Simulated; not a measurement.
**Fe (Im-3m): the volume at zero pressure**

Where does the pressure of Fe (Im-3m) vanish? The run doesn't test whether this is the element's stable form.

The COD entry's cell or inner coordinates are ideal or old and differ from later refinements, so a difference from it is no clean test against experiment.

Computed with an electronic-structure code (DFT PBEsol, scalar-relativistic, plane waves, PAW, unless a step's input says otherwise).

### 1 The starting structure

It takes space group Im-3m (No. 229, cubic). The conventional cell has a = 2.886 Å, b = 2.886 Å, c = 2.886 Å, α = 90.00°, β = 90.00°, γ = 90.00°. Fe (site symmetry m-3m) has 8 Fe at 2.50 Å as nearest neighbours.

As a file:

```xyz
1
Lattice="-1.4430 1.4430 1.4430 1.4430 -1.4430 1.4430 1.4430 1.4430 -1.4430" Properties=species:S:1:pos:R:3 pbc="T T T"
Fe    0.0000    0.0000    0.0000
```

Starting moments: Fe 2.50 μB.

### 2 First run, at the start cell

Input file input.yaml:

```yaml
crystal:
  lattice:
    - [-1.443, 1.443, 1.443]
    - [1.443, -1.443, 1.443]
    - [1.443, 1.443, -1.443]
  atoms:
    - { symbol: Fe, position: [0.0, 0.0, 0.0], spin: 2.5 }
basis:
  ecutwfc: 420
  ecutrho_ratio: 4
kpoints:
  mp_grid: { grid: [22, 22, 22] }
hamiltonian:
  xc: pbesol
scf:
  occupations: { method: gaussian, width: 0.05 }
output:
  forces: true
  stress: true
  eigenvalues: true
  populations: true
magnetization:
  spin_polarized: true
```

Run with:

```console
dft run input.yaml --threads 1 --pin off --max-ram 2560MiB --backend cpu --events-out ev --progress --plain --runs-dir out
```

Log:

```text
Warning: RAYON_NUM_THREADS=1 ignored (pool sized by the plan → 1); use --threads N
Engine: dft, x86_64-unknown-linux-gnu
Pseudopotentials: kind: paw
Pseudopotential: Fe, paw, valence charge 16, recommended cutoff 420 eV (normal), Fe.paw
Functional definition: PBEsol
  exchange = pbesol_x
  correlation = pbesol_c
Crystal: 1 atoms, lattice volume = 12.019 Å³
Basis set: ecut = 420 eV, 225 PW (Γ), exchange–correlation on 36×36×36 points (8 copies of the dense FFT grid, shifted against one another)
Bands: 14, of which v1, the nominal top of the filled ones, is band 8 counted from 1 (7 counted from 0)
Symmetry: 48 space group operations
Space group: Im-3m (ITA 229), of the structure as read, at distance tolerance 2.3e-5 Å
Magnetic group: BNS 229.140 (UNI 1642), of the structure as read, at distance tolerance 2.3e-5 Å
k-points: 328 of 10648
Non-local potential: Fe, projectors of the file, l = 0: 3, l = 1: 2, l = 2: 3, l = 3: 1
PAW form: soft (Blöchl's): semilocal exchange-correlation on the pseudo side does not see the compensation charge
PAW frozen core: Fe, regenerated for the run's functional, and the local potential with it (the file was generated under x = pbe(κ = 0.804, μ = 0.2195149727645171), c = pbe(β = 0.06672455060314922))
PAW one-centre angular grid: Fe, 590 points (default); XC on 64 Gauss nodes
Initial density: superposition of atomic densities (chi_scale 0.1, normalization cell)
Starting moments: Σ|m| = 2.5 μB on 1 of 1 site
Initial wavefunctions: pseudopotential atomic-orbital guess
Functional: x = pbesol(κ = 0.804, μ = 0.12345679012345678), c = pbesol(β = 0.046)
SCF iter   1: F=—  HF=-4448.984765 eV  |F-HF|=—  |Δ(HF+E_count)|=         —  Δρ=8.17e-2 (↑8.17e-2 ↓7.57e-2)  dr2=1.78e0  dr2_m=7.32e-2  M=2.143 μB ∫|m|=2.175 μB  β_m=0.30  ethr=3.10e-3  ⟨swp⟩=4.6  Hψ=43671  notcnv=0
Mixer restart at iter 1: flushing history
preconditioner: auto → none  [metal: Δε(μ)=0.011 eV  Ē_g=13.871 eV  σ=0.050 eV  W_gap=0.12  n_scr=0 (ndim 8)  ℏωp=30.3 eV  f_vac=0.000  D(μ)=0.94/eV (n_scr^D=12)]
SCF iter   2: F=—  HF=-4448.232309 eV  |F-HF|=—  |Δ(HF+E_count)|=   7.52e-1  Δρ=4.83e-2 (↑4.83e-2 ↓2.44e-2)  dr2=5.57e-2  dr2_m=1.35e-1  M=2.357 μB ∫|m|=2.423 μB  β_m=0.28  ethr=3.10e-3  ⟨swp⟩=3.2  Hψ=22892  notcnv=0  defer=846
SCF iter   3: F=—  HF=-4448.413672 eV  |F-HF|=—  |Δ(HF+E_count)|=   1.81e-1  Δρ=2.10e-2 (↑2.10e-2 ↓2.03e-2)  dr2=3.19e-3  dr2_m=4.41e-2  M=2.282 μB ∫|m|=2.355 μB  β_m=0.54  ethr=3.48e-4  ⟨swp⟩=3.0  Hψ=18302  notcnv=0  defer=849
SCF iter   4: F=—  HF=-4448.727575 eV  |F-HF|=—  |Δ(HF+E_count)|=   3.14e-1  Δρ=1.59e-2 (↑1.59e-2 ↓5.04e-3)  dr2=1.51e-2  dr2_m=1.08e-2  M=2.284 μB ∫|m|=2.381 μB  β_m=0.58  ethr=2.00e-5  ⟨swp⟩=2.5  Hψ=18759  notcnv=0  defer=849
SCF iter   5: F=—  HF=-4448.766996 eV  |F-HF|=—  |Δ(HF+E_count)|=   3.94e-2  Δρ=1.10e-2 (↑1.10e-2 ↓1.74e-3)  dr2=9.58e-3  dr2_m=3.97e-3  M=2.283 μB ∫|m|=2.388 μB  β_m=0.79  ethr=2.00e-5  ⟨swp⟩=2.2  Hψ=16955  notcnv=0  defer=837
SCF iter   6: F=—  HF=-4448.772817 eV  |F-HF|=—  |Δ(HF+E_count)|=   5.82e-3  Δρ=3.21e-4 (↑6.66e-5 ↓3.21e-4)  dr2=6.10e-6  dr2_m=2.97e-6  M=2.267 μB ∫|m|=2.376 μB  β_m=0.90  ethr=2.00e-5  ⟨swp⟩=2.5  Hψ=17188  notcnv=0  defer=832
SCF iter   7: F=—  HF=-4448.772819 eV  |F-HF|=—  |Δ(HF+E_count)|=   2.52e-6  Δρ=4.45e-4 (↑4.45e-4 ↓2.13e-4)  dr2=5.37e-6  dr2_m=1.18e-5  M=2.268 μB ∫|m|=2.377 μB  β_m=0.90  ethr=3.81e-8  ⟨swp⟩=2.1  Hψ=14595  notcnv=0  defer=829
SCF iter   8: F=—  HF=-4448.772819 eV  |F-HF|=—  |Δ(HF+E_count)|=   2.60e-7  Δρ=1.24e-4 (↑1.24e-4 ↓1.16e-4)  dr2=6.09e-9  dr2_m=1.58e-6  M=2.268 μB ∫|m|=2.377 μB  β_m=0.95  ethr=3.35e-8  ⟨swp⟩=2.2  Hψ=11394  notcnv=0  defer=829
SCF iter   9: F=—  HF=-4448.772819 eV  |F-HF|=—  |Δ(HF+E_count)|=   1.10e-7  Δρ=5.92e-5 (↑5.92e-5 ↓3.58e-5)  dr2=5.76e-8  dr2_m=2.45e-7  M=2.268 μB ∫|m|=2.377 μB  β_m=0.97  ethr=3.81e-11  ⟨swp⟩=2.0  Hψ=14465  notcnv=0  defer=829
SCF iter  10: F=—  HF=-4448.772819 eV  |F-HF|=—  |Δ(HF+E_count)|=   2.74e-8  Δρ=7.43e-6 (↑7.43e-6 ↓2.35e-6)  dr2=6.56e-9  dr2_m=1.28e-9  M=2.268 μB ∫|m|=2.377 μB  β_m=0.99  ethr=3.81e-11  ⟨swp⟩=2.1  Hψ=13244  notcnv=0  defer=829
SCF iter  11: F=-4448.772819 eV  HF=-4448.772819 eV  |F-HF|=6.42e-10  |Δ(HF+E_count)|=  4.41e-10  Δρ=2.22e-6 (↑2.22e-6 ↓8.25e-7)  dr2=7.74e-10  dr2_m=7.03e-11  M=2.268 μB ∫|m|=2.377 μB  ethr=3.81e-11  ⟨swp⟩=5.3  Hψ=33102  notcnv=0
SCF 1 converged in 11 iterations: F = -4448.772819 eV  dr2 = 7.74e-10
SCF converged after 11 iterations
Magnetization: 2.2679 μB (9.1340 up, 6.8660 down)
Absolute magnetization: 2.3774 μB (∫|ρ↑−ρ↓|, with the PAW one-centre terms)
Spin contamination: 0.0372 ħ² per cell (⟨S²⟩ above its minimum at these occupations)
Per-site moments (μB) at R_I (Å): [(2.311750034479109, 1.0309815925702797)]
Free energy (F): -4448.772819 eV
Harris-Foulkes:  -4448.772819 eV  (|F-HF|=6.42e-10)
Internal energy: -4448.771378 eV  (E = F + TS)
E sigma→0 (E₀):  -4448.772099 eV
Entropy (-TS):   -0.001441 eV (-1.441 meV/atom)
Fermi energy:    17.093827 eV
--- Per-component energies (eV) ---
  E_band       = -230.996358
  E_kinetic    = 348.881799
  E_local      = -2132.945507  (includes V_loc(G=0)·N_el)
  E_nonlocal   = 220.455503
  E_hartree    = 890.437350
  E_xc         = -116.436176
  E_vxc        = -150.519444  (∫ρ·V_xc dr)
  E_paw        = -1335.134465  (= ΣΔE_a)
  E_vpaw       = -297.742614  (= ΣTr[D̂ρ^β])
  E_aug_tail   = 0.000878  (compensation charges beyond the density's cutoff)
  E_ewald      = -2324.209962
  E_core_change = 0.179202  (= ΣΔE_core)
  E_smearing   = -0.001441  (= −TS)
  E_closure    = 0.000000  (closes the sum)
  Σ components = -4448.772819   (vs F -4448.772819, Δ=0.00e0)
--- Forces (eV/Å), atoms counted from 1 ---
  atom   1  Fe    -0.00000000     0.00000000    -0.00000000
  max |Σ_I F_I| component: 9.04e-32 eV/Å
--- Stress (GPa, compression-positive) ---
      -18.080485       0.000000       0.000000
       -0.000000     -18.080485       0.000000
        0.000000       0.000000     -18.080485
  P = ⅓ Tr σ = -18.0805 GPa (-180.805 kbar)
--- Band table (eV; the first three rows and the last of 656) ---
  k-point 0 ↑: bands = ["-70.6145", "-36.5790", "-36.5790", "-36.5790", "8.8478", "14.9046", "14.9046", "14.9046", "16.0731", "16.0731", "40.9053", "40.9053", "40.9053", "46.0135"]
  k-point 1 ↑: bands = ["-70.6132", "-36.5861", "-36.5814", "-36.5790", "8.9304", "14.8828", "14.9033", "14.9477", "16.0507", "16.0748", "40.3696", "40.8006", "40.8507", "45.5288"]
  k-point 2 ↑: bands = ["-70.6095", "-36.6068", "-36.5883", "-36.5790", "9.1750", "14.8193", "14.8949", "15.0746", "15.9934", "16.0801", "39.0246", "40.4233", "40.7055", "44.9317"]
  k-point 327 ↓: bands = ["-67.8005", "-34.2042", "-34.2042", "-34.2042", "14.3968", "14.3968", "19.4699", "19.4699", "19.4699", "26.8238", "26.8238", "26.8238", "33.2630", "33.2630"]
--- Löwdin populations: 1 site ---
  site symbol       q [e]    m [muB]
     0     Fe     15.7748     2.3364
  spilling = 0.014072 (of n_electrons = 16.000000)
```

Wall time 13 s (1 thread of Intel Xeon at 2.70GHz, shared host); peak memory 0.41 GiB.

This gives: volume 12.019 Å³/atom, pressure -18.08 GPa, metallic, moments in the atoms' spheres Fe 2.31 μB.

### 3 Next volume, run 2

input.yaml: that of step 2 with these lines changed.

```diff
@@ -2,7 +2,7 @@
   lattice:
-    - [-1.443, 1.443, 1.443]
-    - [1.443, -1.443, 1.443]
-    - [1.443, 1.443, -1.443]
+    - [-1.393201182, 1.393201182, 1.393201182]
+    - [1.393201182, -1.393201182, 1.393201182]
+    - [1.393201182, 1.393201182, -1.393201182]
   atoms:
-    - { symbol: Fe, position: [0.0, 0.0, 0.0], spin: 2.5 }
+    - { symbol: Fe, position: [0.0, 0.0, 0.0], spin: 2.54 }
 basis:
```

Run with:

```console
dft run input.yaml --threads 1 --pin off --max-ram 2560MiB --backend cpu --events-out ev --progress --plain --runs-dir out
```

Log:

```text
Warning: RAYON_NUM_THREADS=1 ignored (pool sized by the plan → 1); use --threads N
[... 6 set-up lines as earlier in the session ...]
Crystal: 1 atoms, lattice volume = 10.817 Å³
Basis set: ecut = 420 eV, 201 PW (Γ), exchange–correlation on 36×36×36 points (8 copies of the dense FFT grid, shifted against one another)
Bands: 14, of which v1, the nominal top of the filled ones, is band 8 counted from 1 (7 counted from 0)
[... 1 set-up line as earlier in the session ...]
Space group: Im-3m (ITA 229), of the structure as read, at distance tolerance 2.2e-5 Å
Magnetic group: BNS 229.140 (UNI 1642), of the structure as read, at distance tolerance 2.2e-5 Å
k-points: 328 of 10648
[... 5 set-up lines as earlier in the session ...]
Starting moments: Σ|m| = 2.54 μB on 1 of 1 site
[... 2 set-up lines as earlier in the session ...]
SCF iter   1: F=—  HF=-4449.130333 eV  |F-HF|=—  |Δ(HF+E_count)|=         —  Δρ=1.21e-1 (↑1.21e-1 ↓7.29e-2)  dr2=2.26e0  dr2_m=1.91e-1  M=1.991 μB ∫|m|=2.009 μB  β_m=0.30  ethr=3.10e-3  ⟨swp⟩=5.1  Hψ=44224  notcnv=0
Mixer restart at iter 1: flushing history
preconditioner: auto → none  [metal: Δε(μ)=0.003 eV  Ē_g=14.922 eV  σ=0.050 eV  W_gap=0.04  n_scr=0 (ndim 8)  ℏωp=31.9 eV  f_vac=0.000  D(μ)=1.22/eV (n_scr^D=18)]
SCF iter   2: F=—  HF=-4448.159323 eV  |F-HF|=—  |Δ(HF+E_count)|=   9.71e-1  Δρ=3.08e-2 (↑3.08e-2 ↓2.06e-2)  dr2=4.03e-2  dr2_m=4.59e-2  M=2.158 μB ∫|m|=2.206 μB  β_m=0.29  ethr=3.10e-3  ⟨swp⟩=3.5  Hψ=23368  notcnv=0  defer=847
SCF iter   3: F=—  HF=-4448.404479 eV  |F-HF|=—  |Δ(HF+E_count)|=   2.45e-1  Δρ=1.72e-2 (↑1.57e-2 ↓1.72e-2)  dr2=3.91e-3  dr2_m=2.36e-2  M=2.131 μB ∫|m|=2.184 μB  β_m=0.58  ethr=2.52e-4  ⟨swp⟩=3.2  Hψ=19037  notcnv=0  defer=852
SCF iter   4: F=—  HF=-4448.814342 eV  |F-HF|=—  |Δ(HF+E_count)|=   4.10e-1  Δρ=1.21e-2 (↑1.21e-2 ↓3.53e-3)  dr2=1.74e-2  dr2_m=2.63e-3  M=2.129 μB ∫|m|=2.205 μB  β_m=0.79  ethr=2.44e-5  ⟨swp⟩=2.9  Hψ=19446  notcnv=0  defer=852
SCF iter   5: F=—  HF=-4448.848505 eV  |F-HF|=—  |Δ(HF+E_count)|=   3.42e-2  Δρ=5.04e-3 (↑5.04e-3 ↓1.00e-3)  dr2=2.49e-3  dr2_m=4.33e-4  M=2.131 μB ∫|m|=2.213 μB  β_m=0.90  ethr=2.44e-5  ⟨swp⟩=2.4  Hψ=18312  notcnv=0  defer=832
SCF iter   6: F=—  HF=-4448.848193 eV  |F-HF|=—  |Δ(HF+E_count)|=   3.12e-4  Δρ=5.43e-4 (↑3.46e-4 ↓5.43e-4)  dr2=2.76e-6  dr2_m=1.95e-5  M=2.128 μB ∫|m|=2.212 μB  β_m=0.95  ethr=1.56e-5  ⟨swp⟩=2.4  Hψ=15314  notcnv=0  defer=828
SCF iter   7: F=—  HF=-4448.848193 eV  |F-HF|=—  |Δ(HF+E_count)|=   4.95e-7  Δρ=4.15e-4 (↑4.15e-4 ↓3.98e-4)  dr2=2.33e-7  dr2_m=1.62e-5  M=2.128 μB ∫|m|=2.213 μB  β_m=0.79  ethr=1.72e-8  ⟨swp⟩=2.1  Hψ=14445  notcnv=0  defer=828
SCF iter   8: F=—  HF=-4448.848193 eV  |F-HF|=—  |Δ(HF+E_count)|=   1.07e-7  Δρ=1.50e-4 (↑1.43e-4 ↓1.50e-4)  dr2=2.70e-8  dr2_m=2.11e-6  M=2.128 μB ∫|m|=2.212 μB  β_m=0.89  ethr=1.46e-9  ⟨swp⟩=2.4  Hψ=12926  notcnv=0  defer=828
SCF iter   9: F=—  HF=-4448.848193 eV  |F-HF|=—  |Δ(HF+E_count)|=   1.01e-7  Δρ=3.22e-5 (↑2.49e-5 ↓3.22e-5)  dr2=4.83e-9  dr2_m=8.00e-8  M=2.128 μB ∫|m|=2.212 μB  β_m=0.95  ethr=1.69e-10  ⟨swp⟩=2.0  Hψ=14102  notcnv=0  defer=828
SCF iter  10: F=-4448.848193 eV  HF=-4448.848193 eV  |F-HF|=1.18e-9  |Δ(HF+E_count)|=   1.26e-8  Δρ=4.31e-6 (↑4.78e-7 ↓4.31e-6)  dr2=1.60e-9  dr2_m=4.09e-10  M=2.128 μB ∫|m|=2.212 μB  ethr=3.02e-11  ⟨swp⟩=5.3  Hψ=35412  notcnv=0
SCF 1 converged in 10 iterations: F = -4448.848193 eV  dr2 = 1.60e-9
SCF converged after 10 iterations
Magnetization: 2.1284 μB (9.0642 up, 6.9358 down)
Absolute magnetization: 2.2124 μB (∫|ρ↑−ρ↓|, with the PAW one-centre terms)
Spin contamination: 0.0284 ħ² per cell (⟨S²⟩ above its minimum at these occupations)
Per-site moments (μB) at R_I (Å): [(2.15387352310542, 0.9954017833604686)]
Free energy (F): -4448.848193 eV
Harris-Foulkes:  -4448.848193 eV  (|F-HF|=1.18e-9)
Internal energy: -4448.847226 eV  (E = F + TS)
E sigma→0 (E₀):  -4448.847709 eV
Entropy (-TS):   -0.000967 eV (-0.967 meV/atom)
Fermi energy:    19.545275 eV
--- Per-component energies (eV) ---
  E_band       = -196.140402
  E_kinetic    = 352.196876
  E_local      = -2003.064661  (includes V_loc(G=0)·N_el)
  E_nonlocal   = 219.044583
  E_hartree    = 842.372341
  E_xc         = -117.738127
  E_vxc        = -152.257296  (∫ρ·V_xc dr)
  E_paw        = -1334.551307  (= ΣΔE_a)
  E_vpaw       = -296.803041  (= ΣTr[D̂ρ^β])
  E_aug_tail   = 0.000781  (compensation charges beyond the density's cutoff)
  E_ewald      = -2407.286915
  E_core_change = 0.179202  (= ΣΔE_core)
  E_smearing   = -0.000967  (= −TS)
  E_closure    = 0.000000  (closes the sum)
  Σ components = -4448.848193   (vs F -4448.848193, Δ=0.00e0)
--- Forces (eV/Å), atoms counted from 1 ---
  atom   1  Fe     0.00000000    -0.00000000    -0.00000000
  max |Σ_I F_I| component: 2.67e-32 eV/Å
--- Stress (GPa, compression-positive) ---
        0.819503       0.000000       0.000000
        0.000000       0.819503      -0.000000
       -0.000000      -0.000000       0.819503
  P = ⅓ Tr σ = 0.8195 GPa (8.195 kbar)
--- Band table (eV; the first three rows and the last of 656) ---
  k-point 0 ↑: bands = ["-68.3165", "-34.1930", "-34.1930", "-34.1930", "10.6178", "17.1053", "17.1053", "17.1053", "18.4854", "18.4854", "44.2017", "44.2017", "44.2017", "50.0623"]
  k-point 1 ↑: bands = ["-68.3145", "-34.2034", "-34.1964", "-34.1930", "10.7075", "17.0792", "17.1033", "17.1554", "18.4582", "18.4874", "43.7116", "44.1105", "44.1756", "49.6820"]
  k-point 2 ↑: bands = ["-68.3086", "-34.2334", "-34.2062", "-34.1931", "10.9730", "17.0036", "17.0920", "17.3036", "18.3890", "18.4939", "42.4587", "43.7792", "44.1050", "49.1564"]
  k-point 327 ↓: bands = ["-65.6054", "-32.0892", "-32.0892", "-32.0892", "16.0740", "16.0740", "21.9006", "21.9006", "21.9006", "29.9712", "29.9712", "29.9712", "36.7918", "36.7918"]
--- Löwdin populations: 1 site ---
  site symbol       q [e]    m [muB]
     0     Fe     15.7814     2.1865
  spilling = 0.013662 (of n_electrons = 16.000000)
```

It took 11 s on 1 thread of Intel Xeon at 2.70GHz, shared host; peak memory 0.4 GiB.

Result: volume 10.817 Å³/atom, pressure 0.82 GPa, no gap, moments in the atoms' spheres Fe 2.15 μB.

(Continued in part 2 of 2.)
